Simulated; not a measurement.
# Si4: single points with varied inputs

How do the results and run time of Si4 respond when the settings are drawn wide?

Method: the settings change from run to run; program: unnamed code, Gaussian basis.

## Step 1: The relaxed structure

The geometry comes from an earlier relaxation with PBE0-D4 in a triple-zeta def2 set; it is a stationary point.

4 atoms, charge 0, spin multiplicity 1.

Atoms are counted from 1 here; the program's logs count them from 0.

Bond lengths: Si1–Si2 2.306 Å, Si1–Si4 2.306 Å, Si2–Si3 2.306 Å, Si2–Si4 2.392 Å, Si3–Si4 2.306 Å. Angles: Si2–Si1–Si4 62.5°, Si1–Si2–Si3 117.5°, Si1–Si2–Si4 58.8°, Si3–Si2–Si4 58.8°, Si2–Si3–Si4 62.5°, Si1–Si4–Si2 58.8°, Si1–Si4–Si3 117.5°, Si2–Si4–Si3 58.8°.

## Step 2: rPW86-PBE/def2-SVPD

Options: rVV10 dispersion, the search for lower states set to light.

File in.yaml:

```yaml
crystal:
  periodic: [false, false, false]
  atoms:
    - {symbol: Si, position_ang: [1.067466, -0.501881, 1.579597]}
    - {symbol: Si, position_ang: [-0.860313, 0.422166, 0.715518]}
    - {symbol: Si, position_ang: [-1.066093, 0.504722, -1.579622]}
    - {symbol: Si, position_ang: [0.858939, -0.424998, -0.715494]}
basis:
  gaussian: {orbitals: def2-SVPD}
hamiltonian: {xc: {name: rPW86-PBE}, dispersion: rvv10}
scf: {lower_state_search: light}
output: {forces: true}
```

Command:

```bash
$ dft run in.yaml --threads 4 --pin off --events-out ev --progress --plain --max-ram 10444MiB
```

Standard output:

```text
Functional definition: rPW86-PBE+rVV10
  name "rPW86-PBE+rVV10"
  cite "Murray, Lee & Langreth, J. Chem. Theory Comput. 5, 2754 (2009) doi:10.1021/ct900365q"
  cite "Perdew, Burke & Ernzerhof, Phys. Rev. Lett. 77, 3865 (1996) doi:10.1103/PhysRevLett.77.3865"
  cite "Vydrov & Van Voorhis, J. Chem. Phys. 133, 244103 (2010) doi:10.1063/1.3521275"
  cite "Sabatini, Gorni & de Gironcoli, Phys. Rev. B 87, 041108(R) (2013) doi:10.1103/PhysRevB.87.041108"
  parent "pbe"
  exchange = rpw86_x
  correlation = pbe_c + rvv10(6.3, 0.0093)
912 factors; their error is unknown
mean field evaluation 1: about -31522.9794 eV, gradient 2.0e1 eV
mean field evaluation 2: about -31520.3459 eV, gradient 3.2e1 eV
mean field evaluation 4: about -31524.7015 eV, gradient 1.4e0 eV
mean field evaluation 8: about -31524.6965 eV, gradient 3.9e-2 eV
mean field evaluation 16: about -31524.6965 eV, gradient 1.6e-5 eV
mean field evaluation 32: about -31519.4398 eV, gradient 1.5e0 eV
mean field -31524.69645666 eV, -1158.5112265757 hartree, gradient 1.5e-5 eV, S^2 0.000000; 3 other end points of the search recorded, 0 dependent functions left out
the calculation of the forces begins
reference -31524.69655345 eV, -1158.5112301327 hartree; 28, 28 occupied and 68, 68 virtual orbitals, 912 factors
Total energy: -31524.69655345 eV, -1158.5112301327 hartree
Atom 0 at     1.067466    -0.501881     1.579597 Å, force     0.344848    -0.162174     0.510316 eV/Å
Atom 1 at    -0.860313     0.422166     0.715518 Å, force    -0.456599     0.224463     0.379881 eV/Å
Atom 2 at    -1.066093     0.504722    -1.579622 Å, force    -0.344435     0.163026    -0.510324 eV/Å
Atom 3 at     0.858939    -0.424998    -0.715494 Å, force     0.456186    -0.225314    -0.379873 eV/Å
Dipole moment:    -0.000465    -0.000959     0.000009 e Å
```

Run time: 7 s. Hardware: 4 threads of Arm Neoverse V1, shared host.

Largest force 0.637 eV/Å, dipole 0.01 D.

## Step 3: PBE/def2-TZVP

Set apart from the defaults: atoms shaken by 0.08 Å.

File in.yaml:

```yaml
crystal:
  periodic: [false, false, false]
  atoms:
    - {symbol: Si, position_ang: [1.126531, -0.403632, 1.670839]}
    - {symbol: Si, position_ang: [-0.814740, 0.458903, 0.677038]}
    - {symbol: Si, position_ang: [-0.985572, 0.369254, -1.635523]}
    - {symbol: Si, position_ang: [0.805823, -0.433952, -0.803533]}
basis:
  gaussian: {orbitals: def2-TZVP}
hamiltonian: {xc: {name: PBE}}
output: {forces: true}
```

Same command.

Standard output:

```text
Functional definition: PBE
  name "PBE"
  cite "Perdew, Burke & Ernzerhof, Phys. Rev. Lett. 77, 3865 (1996) doi:10.1103/PhysRevLett.77.3865"
  parent pbe
  parameter kappa = 0.804
  parameter beta = 0.06672455060314922
  exchange = pbe_x(kappa = kappa, mu = beta*pi^2/3)
  correlation = pbe_c(beta = beta)
1008 factors; their error is unknown
mean field evaluation 1: about -31488.5423 eV, gradient 3.3e1 eV
mean field evaluation 2: about -31455.3988 eV, gradient 9.0e1 eV
mean field evaluation 4: about -31492.1652 eV, gradient 1.3e1 eV
mean field evaluation 8: about -31492.8417 eV, gradient 1.6e-1 eV
mean field evaluation 16: about -31492.8209 eV, gradient 4.4e-4 eV
mean field -31492.82090137 eV, -1157.3398215246 hartree, gradient 1.8e-5 eV, S^2 0.000000; 2 other end points of the search recorded, 0 dependent functions left out
the calculation of the forces begins
reference -31492.82093372 eV, -1157.3398227136 hartree; 28, 28 occupied and 120, 120 virtual orbitals, 1008 factors
Total energy: -31492.82093372 eV, -1157.3398227136 hartree
Atom 0 at     1.126531    -0.403632     1.670839 Å, force    -0.154987    -0.011588    -1.153885 eV/Å
Atom 1 at    -0.814740     0.458903     0.677038 Å, force    -0.266498     0.143542     0.198313 eV/Å
Atom 2 at    -0.985572     0.369254    -1.635523 Å, force    -2.121525     0.954748    -0.936958 eV/Å
Atom 3 at     0.805823    -0.433952    -0.803533 Å, force     2.543011    -1.086701     1.892529 eV/Å
Dipole moment:     0.078950    -0.029498     0.117446 e Å
```

It took 1.6 s on 4 threads of Arm Neoverse V1, shared host.

Largest force 3.351 eV/Å, dipole 0.69 D.

## Step 4: CAM-B3LYP/aug-cc-pVDZ

Options: charge -1, multiplicity 2, D3(BJ) dispersion, the search for lower states set to off.

File in.yaml:

```yaml
crystal:
  periodic: [false, false, false]
  atoms:
    - {symbol: Si, position_ang: [1.067466, -0.501881, 1.579597]}
    - {symbol: Si, position_ang: [-0.860313, 0.422166, 0.715518]}
    - {symbol: Si, position_ang: [-1.066093, 0.504722, -1.579622]}
    - {symbol: Si, position_ang: [0.858939, -0.424998, -0.715494]}
basis:
  gaussian: {orbitals: aug-cc-pVDZ}
total_charge: -1
magnetization: {spin_polarized: true, initial_magnetization: 1}
hamiltonian: {xc: {name: CAM-B3LYP}, dispersion: d3bj}
scf: {lower_state_search: off}
output: {forces: true}
```

The command is unchanged.

Standard output:

```text
Functional definition: CAM-B3LYP
  name "CAM-B3LYP"
  cite "Yanai, Tew & Handy, Chem. Phys. Lett. 393, 51 (2004) doi:10.1016/j.cplett.2004.06.011"
  cite "Iikura, Tsuneda, Yanai & Hirao, J. Chem. Phys. 115, 3540 (2001) doi:10.1063/1.1383587"
  cite "Becke, Phys. Rev. A 38, 3098 (1988) doi:10.1103/PhysRevA.38.3098"
  cite "Lee, Yang & Parr, Phys. Rev. B 37, 785 (1988) doi:10.1103/PhysRevB.37.785"
  cite "Vosko, Wilk & Nusair, Can. J. Phys. 58, 1200 (1980) doi:10.1139/p80-159"
  parameter alpha = 0.19
  parameter beta = 0.46
  parameter omega = 0.33/bohr
  parameter ac = 0.81
  # Exact exchange under (alpha + beta erf(omega r))/r, Becke's under what is left of 1/r.
  exchange = (1 - alpha - beta)*b88_x + beta*b88_x_sr(omega) + alpha*exact_x + beta*exact_x_lr(omega)
  correlation = (1 - ac)*vwn5_c + ac*lyp_c
these checks for a lower state are left out or cut short: stability, starts, cluster_reference, orbital_swaps, neighbouring_geometries, increment
1120 factors; integrals over basis functions are off by at most 5.7e-4 eV
495 factors; integrals over basis functions are off by at most 2.1e-5 eV
mean field evaluation 1: about -31509.3824 eV, gradient 5.0e0 eV
mean field evaluation 2: about -31509.6917 eV, gradient 2.5e0 eV
mean field evaluation 4: about -31509.7710 eV, gradient 3.9e-1 eV
mean field evaluation 8: about -31509.7714 eV, gradient 4.4e-3 eV
mean field evaluation 16: about -31509.7714 eV, gradient 2.1e-5 eV
mean field -31509.77140719 eV, -1157.9627411239 hartree, gradient 9.7e-6 eV, S^2 0.786614; 0 other end points of the search recorded, 0 dependent functions left out
the calculation of the forces begins
reference -31509.77150820 eV, -1157.9627448362 hartree; 29, 28 occupied and 79, 80 virtual orbitals, 1120 factors
Total energy: -31510.02989109 eV, -1157.9722402321 hartree
Atom 0 at     1.067466    -0.501881     1.579597 Å, force     0.193300    -0.094854     0.288388 eV/Å
Atom 1 at    -0.860313     0.422166     0.715518 Å, force     0.083661    -0.037538    -0.068460 eV/Å
Atom 2 at    -1.066093     0.504722    -1.579622 Å, force    -0.196187     0.088904    -0.288335 eV/Å
Atom 3 at     0.858939    -0.424998    -0.715494 Å, force    -0.080774     0.043487     0.068406 eV/Å
Dipole moment:    -0.000310    -0.000639     0.000006 e Å
Checks for a lower state left out: stability, starts, cluster_reference, orbital_swaps, neighbouring_geometries, increment
```

Wall time 2.2 s (4 threads of Arm Neoverse V1, shared host).

Largest force 0.360 eV/Å, ⟨S²⟩ 0.787.

## Step 5: PBE0/def2-mTZVPP

Options: a point charge of -1.00 e beside it, D3(BJ) dispersion.

File in.yaml:

```yaml
crystal:
  periodic: [false, false, false]
  atoms:
    - {symbol: Si, position_ang: [1.067466, -0.501881, 1.579597]}
    - {symbol: Si, position_ang: [-0.860313, 0.422166, 0.715518]}
    - {symbol: Si, position_ang: [-1.066093, 0.504722, -1.579622]}
    - {symbol: Si, position_ang: [0.858939, -0.424998, -0.715494]}
basis:
  gaussian: {orbitals: def2-mTZVPP, point_charges: [{charge: -1.00, position_ang: [5.246, -0.616, 0.827]}]}
hamiltonian: {xc: {name: PBE0}, dispersion: d3bj}
output: {forces: true}
```

Launched as before.

Standard output:

```text
Functional definition: PBE0
  name "PBE0"
  cite "Adamo & Barone, J. Chem. Phys. 110, 6158 (1999) doi:10.1063/1.478522"
  cite "Perdew, Burke & Ernzerhof, Phys. Rev. Lett. 77, 3865 (1996) doi:10.1103/PhysRevLett.77.3865"
  parent pbe
  parameter a = 0.25
  parameter kappa = 0.804
  parameter beta = 0.06672455060314922
  exchange = (1 - a)*pbe_x(kappa = kappa, mu = beta*pi^2/3) + a*exact_x
  correlation = pbe_c(beta = beta)
992 factors; integrals over basis functions are off by at most 3.7e-4 eV
mean field evaluation 1: about -31492.9867 eV, gradient 2.4e1 eV
mean field evaluation 2: about -31486.8088 eV, gradient 4.5e1 eV
mean field evaluation 4: about -31495.3995 eV, gradient 4.1e0 eV
mean field evaluation 8: about -31495.4696 eV, gradient 5.6e-2 eV
mean field evaluation 16: about -31495.4696 eV, gradient 2.8e-5 eV
mean field -31495.46964249 eV, -1157.4371609655 hartree, gradient 5.5e-6 eV, S^2 0.000000; 0 other end points of the search recorded, 0 dependent functions left out
the calculation of the forces begins
reference -31495.46966612 eV, -1157.4371618338 hartree; 28, 28 occupied and 80, 80 virtual orbitals, 992 factors
Total energy: -31495.69735501 eV, -1157.4455292461 hartree
Atom 0 at     1.067466    -0.501881     1.579597 Å, force     0.401514    -0.214365     0.198927 eV/Å
Atom 1 at    -0.860313     0.422166     0.715518 Å, force    -0.352282     0.255404    -0.146532 eV/Å
Atom 2 at    -1.066093     0.504722    -1.579622 Å, force    -0.009478    -0.024256     0.088010 eV/Å
Atom 3 at     0.858939    -0.424998    -0.715494 Å, force     0.129606    -0.046719    -0.149605 eV/Å
Dipole moment:     0.677157    -0.170430     0.194871 e Å
```

Wall time 1.2 s (4 threads of Arm Neoverse V1, shared host).

Largest force 0.497 eV/Å, dipole 3.48 D.

## Step 6: r2SCANh/def2-SVPD

Options: D4 dispersion, the search for lower states set to full.

Changes to in.yaml since step 5:

```diff
@@ -8,4 +8,4 @@
 basis:
-  gaussian: {orbitals: def2-mTZVPP, point_charges: [{charge: -1.00, position_ang: [5.246, -0.616, 0.827]}]}
-hamiltonian: {xc: {name: PBE0}, dispersion: d3bj}
-output: {forces: true}
+  gaussian: {orbitals: def2-SVPD}
+hamiltonian: {xc: {name: r2SCANh}, dispersion: d4}
+scf: {lower_state_search: full}
```

Same command.

Standard output:

```text
Functional definition: r2SCANh
  name "r2SCANh"
  cite "Bursch, Neugebauer, Ehlert & Grimme, J. Chem. Phys. 156, 134105 (2022) doi:10.1063/5.0086040"
  cite "Furness, Kaplan, Ning, Perdew & Sun, J. Phys. Chem. Lett. 11, 8208 (2020) doi:10.1021/acs.jpclett.0c02405"
  cite "Furness, Kaplan, Ning, Perdew & Sun, J. Phys. Chem. Lett. 11, 9248 (2020) doi:10.1021/acs.jpclett.0c03077"
  parent r2scan
  parameter a = 0.1
  parameter k0 = 0.174
  parameter k1 = 0.065
  parameter a1 = 4.9479
  exchange = (1 - a)*r2scan_x(k0 = k0, k1 = k1, a1 = a1) + a*exact_x
  correlation = r2scan_c
912 factors; their error is unknown
mean field evaluation 1: about -31493.8548 eV, gradient 1.6e1 eV
mean field evaluation 2: about -31493.2905 eV, gradient 1.9e1 eV
mean field evaluation 4: about -31494.8494 eV, gradient 6.0e-1 eV
mean field evaluation 8: about -31494.9426 eV, gradient 3.7e-3 eV
mean field evaluation 16: about -31493.9481 eV, gradient 1.6e1 eV
mean field -31494.94264527 eV, -1157.4177941749 hartree, gradient 7.1e-6 eV, S^2 0.000000; 0 other end points of the search recorded, 0 dependent functions left out
reference -31494.94265474 eV, -1157.4177945230 hartree; 28, 28 occupied and 68, 68 virtual orbitals, 912 factors
Total energy: -31494.99812043 eV, -1157.4198328495 hartree
```

It took 1.8 s on 4 threads of Arm Neoverse V1, shared host.

(Continued in part 2 of 2.)
